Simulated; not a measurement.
**Li3Mg(111) (Fm-3m bulk, slab 11 Å thick): relaxation and tunnelling images**

Aim: relax Li3Mg(111) (Fm-3m bulk, slab 11 Å thick), then simulate its STM images at several biases.

Method: DFT PBE, scalar-relativistic, plane waves, PAW.

**1. The system as given**

It takes space group P3m1 (No. 156, trigonal). The conventional cell has a = 4.849 Å, b = 4.849 Å, c = 30.888 Å, α = 90.00°, β = 90.00°, γ = 120.00°. Li (site symmetry 3m) is surrounded by 4 Li at 2.97 Å. Li (site symmetry 3m) is surrounded by 4 Li at 2.97 Å and 3 Mg at 2.97 Å. Around Mg (site symmetry 3m) lie 7 Li at 2.97 Å. Around Li (site symmetry 3m) lie 4 Li at 2.97 Å and 4 Mg at 2.97 Å. Around Li (site symmetry 3m) lie 8 Li at 2.97 Å. Around Li (site symmetry 3m) lie 4 Mg at 2.97 Å and 4 Li at 2.97 Å. Around Mg (site symmetry 3m) lie 8 Li at 2.97 Å. Only part of the 12 independent sites is listed.

Structure file:

```cif
data_structure
_symmetry_space_group_name_H-M 'P3m1'
_symmetry_Int_Tables_number 156
_cell_length_a 4.8492
_cell_length_b 4.8492
_cell_length_c 30.8881
_cell_angle_alpha 90.000
_cell_angle_beta 90.000
_cell_angle_gamma 120.000
_cell_volume 629.01
loop_
_atom_site_label
_atom_site_type_symbol
_atom_site_symmetry_multiplicity
_atom_site_Wyckoff_symbol
_atom_site_fract_x
_atom_site_fract_y
_atom_site_fract_z
_atom_site_occupancy
Li1 Li 1 c 0.66667 0.33333 0.32375 1
Li2 Li 1 b 0.33333 0.66667 0.35579 1
Mg1 Mg 1 a 0.00000 0.00000 0.38784 1
Li3 Li 1 c 0.66667 0.33333 0.41989 1
Li4 Li 1 b 0.33333 0.66667 0.45193 1
Li5 Li 1 a 0.00000 0.00000 0.48398 1
Mg2 Mg 1 c 0.66667 0.33333 0.51602 1
Li6 Li 1 b 0.33333 0.66667 0.54807 1
Li7 Li 1 a 0.00000 0.00000 0.58011 1
Li8 Li 1 c 0.66667 0.33333 0.61216 1
Mg3 Mg 1 b 0.33333 0.66667 0.64421 1
Li9 Li 1 a 0.00000 0.00000 0.67625 1
```

Slab cut from the bulk at the bulk's listed lattice constants, lower half held.

**2. Relaxing the atoms**

File input.yaml:

```yaml
crystal:
  lattice:
    - [4.8491654, 0.0, 0.0]
    - [-2.4245827, 4.19950043, 0.0]
    - [0.0, 0.0, 30.8881491058]
  atoms:
    - { symbol: Li, position: [0.33333333, 0.66666667, 0.3237487609] }
    - { symbol: Li, position: [0.0, 0.0, 0.3557944373] }
    - { symbol: Mg, position: [0.66666667, 0.33333333, 0.3878401231] }
    - { symbol: Li, position: [0.33333333, 0.66666667, 0.4198857996] }
    - { symbol: Li, position: [0.0, 0.0, 0.451931476] }
    - { symbol: Li, position: [0.66666667, 0.33333333, 0.4839771618] }
    - { symbol: Mg, position: [0.33333333, 0.66666667, 0.5160228382] }
    - { symbol: Li, position: [0.0, 0.0, 0.548068524] }
    - { symbol: Li, position: [0.66666667, 0.33333333, 0.5801142004] }
    - { symbol: Li, position: [0.33333333, 0.66666667, 0.6121598769] }
    - { symbol: Mg, position: [0.0, 0.0, 0.6442055627] }
    - { symbol: Li, position: [0.66666667, 0.33333333, 0.6762512391] }
basis:
  ecutwfc: 420
  fft_grid_basis: typed
kpoints:
  mp_grid: { grid: [6, 6, 1] }
hamiltonian:
  xc: pbe
scf:
  occupations: { method: gaussian, width: 0.1 }
output:
  forces: true
  eigenvalues: true
efield:
  axis: 3
  dipole_correction: true
  ramp_width: 0.04
relax:
  adjacent_minimum: "off"
  f_tol: 0.04
  max_steps: 40
  constraints: [{ sites: [0, 1, 2, 3, 4, 5] }]
```

On the command line:

```
$ dft run input.yaml --threads 1 --pin off --max-ram 2211MiB --backend cpu --events-out ev --progress --plain --runs-dir out
```

Log:

```text
Warning: RAYON_NUM_THREADS=1 ignored (pool sized by the plan → 1); use --threads N
Engine: dft, aarch64-unknown-linux-gnu
Pseudopotentials: kind: paw
Pseudopotential: Li, paw, valence charge 3, recommended cutoff 420 eV (normal), Li.paw
Pseudopotential: Mg, paw, valence charge 10, recommended cutoff 420 eV (normal), Mg.paw
Functional definition: PBE
  parameter kappa = 0.804
  parameter beta = 0.06672455060314922
  exchange = pbe_x(kappa = kappa, mu = beta*pi^2/3)
  correlation = pbe_c(beta = beta)
Crystal: 12 atoms, lattice volume = 629.008 Å³
Basis set: ecut = 420 eV, 12229 PW (Γ), exchange–correlation on 72×72×432 points (8 copies of the dense FFT grid, shifted against one another)
Bands: 41, of which v1, the nominal top of the filled ones, is band 29 counted from 1 (28 counted from 0)
Symmetry: 6 space group operations
Space group: P3m1 (ITA 156), of the structure as read, at distance tolerance 8.6e-5 Å
k-points: 7 of 36 (time reversal used)
Non-local potential: Li, projectors of the file, l = 0: 3, l = 1: 2, l = 2: 1
Non-local potential: Mg, projectors of the file, l = 0: 3, l = 1: 2, l = 2: 1
PAW form: soft (Blöchl's): semilocal exchange-correlation on the pseudo side does not see the compensation charge
PAW one-centre angular grid: Li, 110 points (default); XC on 64 Gauss nodes
PAW one-centre angular grid: Mg, 110 points (default); XC on 64 Gauss nodes
Initial density: superposition of atomic densities (neutral atoms: chi_scale 0, normalization atom), corrected by the library's trained network
Initial wavefunctions: pseudopotential atomic-orbital guess
Functional: x = pbe(κ = 0.804, μ = 0.2195149727645171), c = pbe(β = 0.06672455060314922)
SCF iter   1: F=—  HF=-7612.460187 eV  |F-HF|=—  |Δ(HF+E_count)|=         —  Δρ=1.52e-3  dr2=7.02e-1  ethr=1.77e-3  p=0.004 e·Å  D=1.08e-3 V/Å  ΔV_dip=-0.03 eV  dr2_dipole=4.04e-2  V_vac-E_F(+/−)=2.71/2.74 eV  ⟨swp⟩=13.7  Hψ=2010  notcnv=0  defer=1
efield: sawtooth ramp at fractional position 0.9800 (placed from the atoms, in the widest stretch of the axis that holds none; the zero of the levels goes with the place), width 0.0400; the density the first Hamiltonian is built on has a dipole p = 0.004 e·Å; the dipole correction subtracts the counter field D = 1.08e-3 V/Å, which shifts the + side's vacuum level by -0.03 eV against the − side's; the planar-averaged density in the ramp window peaks in size at 4.2e-7 e/Å³
preconditioner: auto → LDOS  [metal: Δε(μ)=0.006 eV  Ē_g=3.919 eV  σ=0.100 eV  W_gap=0.03  n_scr=82 (ndim 8)  ℏωp=5.7 eV  f_vac=0.538  D(μ)=6.29/eV (n_scr^D=12)  β→1.0]
SCF iter   2: F=—  HF=-7612.429400 eV  |F-HF|=—  |Δ(HF+E_count)|=   3.08e-2  Δρ=5.26e-4  dr2=6.16e-3  ethr=1.23e-3  p=-0.010 e·Å  D=-2.91e-3 V/Å  ΔV_dip=0.09 eV  dr2_dipole=2.71e-4  V_vac-E_F(+/−)=3.02/2.93 eV  ⟨swp⟩=1.7  Hψ=350  notcnv=0  defer=27
SCF iter   3: F=—  HF=-7612.430027 eV  |F-HF|=—  |Δ(HF+E_count)|=   6.28e-4  Δρ=1.28e-4  dr2=1.08e-3  ethr=1.08e-5  p=-0.012 e·Å  D=-3.53e-3 V/Å  ΔV_dip=0.11 eV  dr2_dipole=3.48e-5  V_vac-E_F(+/−)=3.05/2.94 eV  ⟨swp⟩=2.0  Hψ=281  notcnv=0  defer=34
SCF iter   4: F=—  HF=-7612.430091 eV  |F-HF|=—  |Δ(HF+E_count)|=   6.38e-5  Δρ=4.72e-5  dr2=1.62e-4  ethr=1.90e-6  p=-0.013 e·Å  D=-3.73e-3 V/Å  ΔV_dip=0.12 eV  dr2_dipole=2.25e-5  V_vac-E_F(+/−)=3.07/2.96 eV  ⟨swp⟩=1.7  Hψ=248  notcnv=0  defer=34
iter 5 did not close the SCF: its close was put off for the readings that it lacked (scf_convergence_deferred on its scf_iter line)
SCF iter   5: F=-7612.430083 eV  HF=-7612.430089 eV  |F-HF|=5.16e-6  |Δ(HF+E_count)|=   2.76e-6  Δρ=2.09e-5  dr2=9.32e-6  ethr=2.84e-7  p=-0.013 e·Å  D=-3.83e-3 V/Å  ΔV_dip=0.12 eV  dr2_dipole=1.51e-7  V_vac-E_F(+/−)=3.08/2.96 eV  ⟨swp⟩=2.0  Hψ=330  notcnv=0  defer=34
SCF iter   6: F=-7612.430089 eV  HF=-7612.430088 eV  |F-HF|=1.01e-7  |Δ(HF+E_count)|=   5.53e-8  Δρ=6.48e-6  dr2=5.39e-7  ethr=1.63e-8  p=-0.013 e·Å  D=-3.84e-3 V/Å  ΔV_dip=0.12 eV  dr2_dipole=1.33e-8  V_vac-E_F(+/−)=3.09/2.97 eV  ⟨swp⟩=12.9  Hψ=1409  notcnv=0
SCF 1 converged in 6 iterations: F = -7612.430089 eV  dr2 = 5.39e-7
relax step   1: F+E_penalty+E_count = -7612.43008857 eV  Δ(F+E_penalty+E_count) = +0.000e0 eV  max|allowed force component| = 2.471e-1 eV/Å  Δτ_max = 0.0000 Å  (6 SCF iters, dr2 threshold 4.00e-5 eV, accepted)
Initial density: handed on by an earlier stage of this run
Initial wavefunctions: those handed on with the density
iter 1 solved again at ethr=4.23e-5 eV; its pass at ethr=3.10e-3 eV (dr2=2.41e-2 eV) is discarded
SCF iter   1: F=—  HF=-7612.470784 eV  |F-HF|=—  |Δ(HF+E_count)|=         —  Δρ=8.36e-4  dr2=2.99e-2  ethr=4.23e-5  p=-0.013 e·Å  D=-3.84e-3 V/Å  ΔV_dip=0.12 eV  dr2_dipole=1.63e-3  V_vac-E_F(+/−)=3.09/2.98 eV  ⟨swp⟩=1.0  Hψ=1115  notcnv=0  defer=41
efield: sawtooth ramp at fractional position 0.9800 (handed on by an earlier solve), width 0.0400; the density the first Hamiltonian is built on has a dipole p = -0.013 e·Å; the dipole correction subtracts the counter field D = -3.84e-3 V/Å, which shifts the + side's vacuum level by +0.12 eV against the − side's; the planar-averaged density in the ramp window peaks in size at 3.0e-7 e/Å³
eigensolver tolerance schedule calibrated: the retry pair's looser diagonalisation under-reported the residual by θ = 0.19 (0.10/decade); ethr = c·dr2/N_el runs at the constant in force after the calibration composes with the one it found (an armed cap, an earlier calibration), c = 9.2e-2
preconditioner: auto → LDOS  [insulator: Δε(μ)=0.106 eV  Ē_g=3.978 eV  σ=0.100 eV  W_gap=0.52  n_scr=82 (ndim 8)  ℏωp=5.7 eV  f_vac=0.536  D(μ)=6.30/eV (n_scr^D=12)  ε∞_Penn≈3.1  β→1.0]
SCF iter   2: F=—  HF=-7612.468097 eV  |F-HF|=—  |Δ(HF+E_count)|=   2.69e-3  Δρ=2.54e-4  dr2=2.30e-3  ethr=4.23e-5  p=-0.002 e·Å  D=-5.39e-4 V/Å  ΔV_dip=0.02 eV  dr2_dipole=1.80e-4  V_vac-E_F(+/−)=3.00/2.98 eV  ⟨swp⟩=2.0  Hψ=282  notcnv=0  defer=41
SCF iter   3: F=—  HF=-7612.468554 eV  |F-HF|=—  |Δ(HF+E_count)|=   4.57e-4  Δρ=8.41e-5  dr2=2.13e-4  ethr=3.70e-6  p=0.002 e·Å  D=5.00e-4 V/Å  ΔV_dip=-0.02 eV  dr2_dipole=2.24e-6  V_vac-E_F(+/−)=2.97/2.98 eV  ⟨swp⟩=2.0  Hψ=271  notcnv=0  defer=41
SCF iter   4: F=—  HF=-7612.468566 eV  |F-HF|=—  |Δ(HF+E_count)|=   1.17e-5  Δρ=2.88e-5  dr2=1.48e-5  ethr=3.43e-7  p=0.004 e·Å  D=1.13e-3 V/Å  ΔV_dip=-0.03 eV  dr2_dipole=2.46e-7  V_vac-E_F(+/−)=2.95/2.98 eV  ⟨swp⟩=2.0  Hψ=321  notcnv=0  defer=41
iter 5 did not close the SCF: its close was put off until two iterations running show no level that it waits for move by more than its bar (scf_convergence_deferred on its scf_iter line)
SCF iter   5: F=-7612.468567 eV  HF=-7612.468568 eV  |F-HF|=9.33e-7  |Δ(HF+E_count)|=   2.60e-6  Δρ=1.43e-5  dr2=1.24e-6  ethr=6.15e-9  p=0.005 e·Å  D=1.32e-3 V/Å  ΔV_dip=-0.04 eV  dr2_dipole=1.75e-9  V_vac-E_F(+/−)=2.94/2.98 eV  ⟨swp⟩=14.1  Hψ=1487  notcnv=0
iter 6 did not close the SCF: its close was put off until two iterations running show no level that it waits for move by more than its bar (scf_convergence_deferred on its scf_iter line)
SCF iter   6: F=-7612.468568 eV  HF=-7612.468568 eV  |F-HF|=1.06e-8  |Δ(HF+E_count)|=   3.83e-7  Δρ=3.20e-6  dr2=1.53e-7  ethr=2.00e-9  p=0.005 e·Å  D=1.36e-3 V/Å  ΔV_dip=-0.04 eV  dr2_dipole=8.85e-9  V_vac-E_F(+/−)=2.94/2.98 eV  ⟨swp⟩=5.3  Hψ=978  notcnv=0
SCF iter   7: F=-7612.468568 eV  HF=-7612.468568 eV  |F-HF|=2.23e-9  |Δ(HF+E_count)|=   8.14e-8  Δρ=6.96e-7  dr2=1.64e-8  ethr=2.47e-10  p=0.005 e·Å  D=1.36e-3 V/Å  ΔV_dip=-0.04 eV  dr2_dipole=3.60e-9  V_vac-E_F(+/−)=2.94/2.98 eV  ⟨swp⟩=4.7  Hψ=866  notcnv=0
SCF 2 converged in 7 iterations: F = -7612.468568 eV  dr2 = 1.64e-8
relax step   2: F+E_penalty+E_count = -7612.46856795 eV  Δ(F+E_penalty+E_count) = -3.848e-2 eV  max|allowed force component| = 9.785e-2 eV/Å  Δτ_max = 0.1997 Å  (7 SCF iters, dr2 threshold 3.81e-6 eV, accepted)
SCF iter   1: F=—  HF=-7612.471768 eV  |F-HF|=—  |Δ(HF+E_count)|=         —  Δρ=2.41e-4  dr2=5.67e-3  ethr=2.21e-5  p=0.005 e·Å  D=1.36e-3 V/Å  ΔV_dip=-0.04 eV  dr2_dipole=1.62e-3  V_vac-E_F(+/−)=2.94/2.98 eV  ⟨swp⟩=3.0  Hψ=584  notcnv=0  defer=46
efield: sawtooth ramp at fractional position 0.9800 (handed on by an earlier solve), width 0.0400; the density the first Hamiltonian is built on has a dipole p = 0.005 e·Å; the dipole correction subtracts the counter field D = 1.36e-3 V/Å, which shifts the + side's vacuum level by -0.04 eV against the − side's; the planar-averaged density in the ramp window peaks in size at 3.7e-7 e/Å³
preconditioner: auto → LDOS  [metal: Δε(μ)=0.100 eV  Ē_g=3.973 eV  σ=0.100 eV  W_gap=0.48  n_scr=82 (ndim 8)  ℏωp=5.7 eV  f_vac=0.537  D(μ)=6.13/eV (n_scr^D=12)  β→1.0]
SCF iter   2: F=—  HF=-7612.471268 eV  |F-HF|=—  |Δ(HF+E_count)|=   5.00e-4  Δρ=9.14e-5  dr2=3.81e-4  ethr=9.95e-6  p=0.006 e·Å  D=1.62e-3 V/Å  ΔV_dip=-0.05 eV  dr2_dipole=1.57e-5  V_vac-E_F(+/−)=2.94/2.99 eV  ⟨swp⟩=1.0  Hψ=343  notcnv=0  defer=46
SCF iter   3: F=—  HF=-7612.471304 eV  |F-HF|=—  |Δ(HF+E_count)|=   3.57e-5  Δρ=2.23e-5  dr2=1.23e-5  ethr=6.68e-7  p=0.006 e·Å  D=1.71e-3 V/Å  ΔV_dip=-0.05 eV  dr2_dipole=5.18e-8  V_vac-E_F(+/−)=2.93/2.99 eV  ⟨swp⟩=2.0  Hψ=271  notcnv=0  defer=46
SCF iter   4: F=—  HF=-7612.471365 eV  |F-HF|=—  |Δ(HF+E_count)|=   6.15e-5  Δρ=6.56e-6  dr2=7.67e-7  ethr=2.16e-8  p=0.006 e·Å  D=1.73e-3 V/Å  ΔV_dip=-0.05 eV  dr2_dipole=2.08e-7  V_vac-E_F(+/−)=2.93/2.99 eV  ⟨swp⟩=2.0  Hψ=294  notcnv=0  defer=46
SCF iter   5: F=—  HF=-7612.471365 eV  |F-HF|=—  |Δ(HF+E_count)|=   2.13e-7  Δρ=2.21e-6  dr2=1.38e-7  ethr=1.75e-10  p=0.006 e·Å  D=1.74e-3 V/Å  ΔV_dip=-0.05 eV  dr2_dipole=5.04e-8  V_vac-E_F(+/−)=2.93/2.99 eV  ⟨swp⟩=13.9  Hψ=1463  notcnv=0
SCF iter   6: F=-7612.471365 eV  HF=-7612.471365 eV  |F-HF|=9.63e-10  |Δ(HF+E_count)|=   3.51e-8  Δρ=1.14e-6  dr2=6.79e-9  ethr=1.75e-10  p=0.006 e·Å  D=1.75e-3 V/Å  ΔV_dip=-0.05 eV  dr2_dipole=6.63e-11  V_vac-E_F(+/−)=2.93/2.99 eV  ⟨swp⟩=6.4  Hψ=946  notcnv=0
SCF 3 converged in 6 iterations: F = -7612.471365 eV  dr2 = 6.79e-9
relax step   3: F+E_penalty+E_count = -7612.47136538 eV  Δ(F+E_penalty+E_count) = -2.797e-3 eV  max|allowed force component| = 2.143e-2 eV/Å  Δτ_max = 0.0494 Å  (6 SCF iters, accepted)
SCF converged after 6 iterations
Free energy (F): -7612.471365 eV
Harris-Foulkes:  -7612.471365 eV  (|F-HF|=9.63e-10)
Internal energy: -7612.440161 eV  (E = F + TS)
E sigma→0 (E₀):  -7612.455763 eV
Entropy (-TS):   -0.031204 eV (-2.600 meV/atom)
Fermi energy:    -0.852651 eV
Dipole field:    D = 0.001757 V/Å  (p = 0.006106 e·Å, saw-weighted, corrected)
Work function:   Φ+ = 2.9341 eV   Φ− = 2.9883 eV
Levels:          The Fermi level and band energies are counted from a zero that moves with the ramp; work functions are not
--- Per-component energies (eV) ---
  E_band       = -2137.575804
  E_kinetic    = 413.177280
  E_local      = -35629.238490  (includes V_loc(G=0)·N_el)
  E_nonlocal   = -11.251256
  E_hartree    = 16756.885697
  E_xc         = -174.018504
  E_vxc        = -224.176679  (∫ρ·V_xc dr)
  E_paw        = -1067.223528  (= ΣΔE_a)
  E_vpaw       = -199.846247  (= ΣTr[D̂ρ^β])
  E_aug_tail   = 0.000082  (compensation charges beyond the density's cutoff)
  E_efield     = 0.000005  (sawtooth field / dipole correction)
  E_vefield    = -0.017201  (∫n·V_field dr)
  E_ewald      = 12099.228553
  E_smearing   = -0.031204  (= −TS)
  E_closure    = 0.000000  (closes the sum)
  Σ components = -7612.471365   (vs F -7612.471365, Δ=0.00e0)
--- Forces (eV/Å), atoms counted from 1 ---
  atom   1  Li     0.00000000     0.00000000     0.07456858
  atom   2  Li     0.00000000    -0.00000000     0.13158822
  atom   3  Mg    -0.00000000    -0.00000000    -0.17865970
  atom   4  Li    -0.00000000     0.00000000    -0.00710523
  atom   5  Li    -0.00000000    -0.00000000    -0.03088883
  atom   6  Li    -0.00000000    -0.00000000     0.00999904
  atom   7  Mg     0.00000000     0.00000000    -0.00915688
  atom   8  Li    -0.00000000     0.00000000     0.02143168
  atom   9  Li     0.00000000     0.00000000    -0.00307829
  atom  10  Li     0.00000000    -0.00000000     0.00235463
  atom  11  Mg     0.00000000    -0.00000000    -0.00721981
  atom  12  Li    -0.00000000     0.00000000    -0.00383838
  max |Σ_I F_I| component: 4.99e-6 eV/Å
--- Band table (eV; the first three rows and the last of 7) ---
  k-point 0: bands = ["-76.9098", "-76.7681", "-76.7474", "-48.3279", "-48.1973", "-47.5170", "-47.2048", "-47.1452", "-47.1291", "-47.1085", "-47.0911", "-47.0885", "-43.6798", "-43.6587", "-43.6587", "-43.5229", "-43.5225", "-43.5225", "-43.5034", "-43.5034", "-43.4991", "-5.3566", "-4.9259", "-4.2136", "-2.5447", "-1.5540", "-0.3694", "0.7020", "1.1949", "1.1949", "1.2735", "1.2735", "1.6896", "1.6896", "1.7135", "1.7978", "1.7978", "2.0148", "2.5869", "2.5869", "2.6558"]
  k-point 1: bands = ["-76.9098", "-76.7681", "-76.7474", "-48.3279", "-48.1973", "-47.5170", "-47.2046", "-47.1450", "-47.1292", "-47.1083", "-47.0911", "-47.0889", "-43.6798", "-43.6587", "-43.6587", "-43.5229", "-43.5225", "-43.5225", "-43.5034", "-43.5034", "-43.4991", "-5.1667", "-4.7355", "-4.0243", "-2.3660", "-1.3768", "-0.4563", "-0.2111", "0.0173", "0.1035", "0.6217", "0.7391", "1.0470", "1.5501", "1.7652", "1.8647", "2.1509", "2.3455", "2.4719", "2.7469", "2.8816"]
  k-point 2: bands = ["-76.9098", "-76.7681", "-76.7474", "-48.3279", "-48.1973", "-47.5170", "-47.2042", "-47.1446", "-47.1295", "-47.1080", "-47.0912", "-47.0897", "-43.6798", "-43.6587", "-43.6587", "-43.5229", "-43.5225", "-43.5225", "-43.5034", "-43.5034", "-43.4991", "-4.6070", "-4.1821", "-3.5087", "-2.0840", "-1.8092", "-1.6330", "-0.9313", "-0.8068", "-0.5771", "-0.0541", "0.2044", "0.8308", "0.8872", "1.4633", "1.5698", "1.8368", "2.2701", "2.3307", "2.5520", "2.8033"]
  k-point 6: bands = ["-76.9098", "-76.7681", "-76.7474", "-48.3278", "-48.1973", "-47.5170", "-47.2039", "-47.1444", "-47.1296", "-47.1077", "-47.0912", "-47.0903", "-43.6798", "-43.6588", "-43.6587", "-43.5229", "-43.5225", "-43.5225", "-43.5034", "-43.5034", "-43.4991", "-3.4089", "-3.2950", "-3.2881", "-2.3902", "-2.3477", "-2.1612", "-1.5390", "-1.5326", "-1.5150", "-0.5633", "-0.5002", "-0.2046", "0.3635", "1.4250", "1.5640", "2.3564", "2.4247", "2.9135", "3.6283", "3.6586"]
--- Relaxed structure (3 steps of the walk, 3 accepted, 0 SCFs on fresh bases) ---
  F+E_penalty+E_count = -7612.47136538 eV   max|allowed force component| = 2.143e-2 eV/Å
  atoms:
    - { symbol: Li, position: [0.3333333333333332, 0.6666666666666664, 0.3237487609] }
    - { symbol: Li, position: [0.0, 0.0, 0.35579443729999993] }
    - { symbol: Mg, position: [0.6666666666666665, 0.3333333333333332, 0.38784012309999993] }
    - { symbol: Li, position: [0.3333333333333332, 0.6666666666666664, 0.41988579959999994] }
    - { symbol: Li, position: [0.0, 0.0, 0.45193147599999994] }
    - { symbol: Li, position: [0.6666666666666665, 0.3333333333333332, 0.48397716179999994] }
    - { symbol: Mg, position: [0.3333333333333332, 0.6666666666666664, 0.518897630211939] }
    - { symbol: Li, position: [-3.1977367672257444e-18, -8.066737631080177e-19, 0.5451049573328117] }
    - { symbol: Li, position: [0.6666666666666665, 0.3333333333333332, 0.5813645054145826] }
    - { symbol: Li, position: [0.3333333333333332, 0.6666666666666664, 0.6173456503086] }
    - { symbol: Mg, position: [-6.778190013618701e-18, -1.7098931035810873e-18, 0.6379237391946663] }
    - { symbol: Li, position: [0.6666666666666665, 0.3333333333333332, 0.6777140785218089] }
```

It took 49 s on 1 thread of Arm Neoverse V2, shared host; peak memory 0.68 GiB.

Step by step:

| step | energy from step 1 (eV/cell) | largest force component (eV/Å) |
| --- | --- | --- |
| 1 | 0.0000 | 0.2470 |
| 2 | -0.0385 | 0.0979 |
| 3 | -0.0413 | 0.0214 |

Step 1 is the start.

The cell repeats along c, and a dipole correction in the vacuum removes the field between the copies.

Atoms 1, 2, 3, 4, 5, 6 (counted from 1; the input counts from 0) are held at their places.

From the log: work function 2.93 eV (top face), 2.99 eV (bottom face); dipole along +c 0.006 e·Å per cell.

(Part 1 of 2 ends here.)
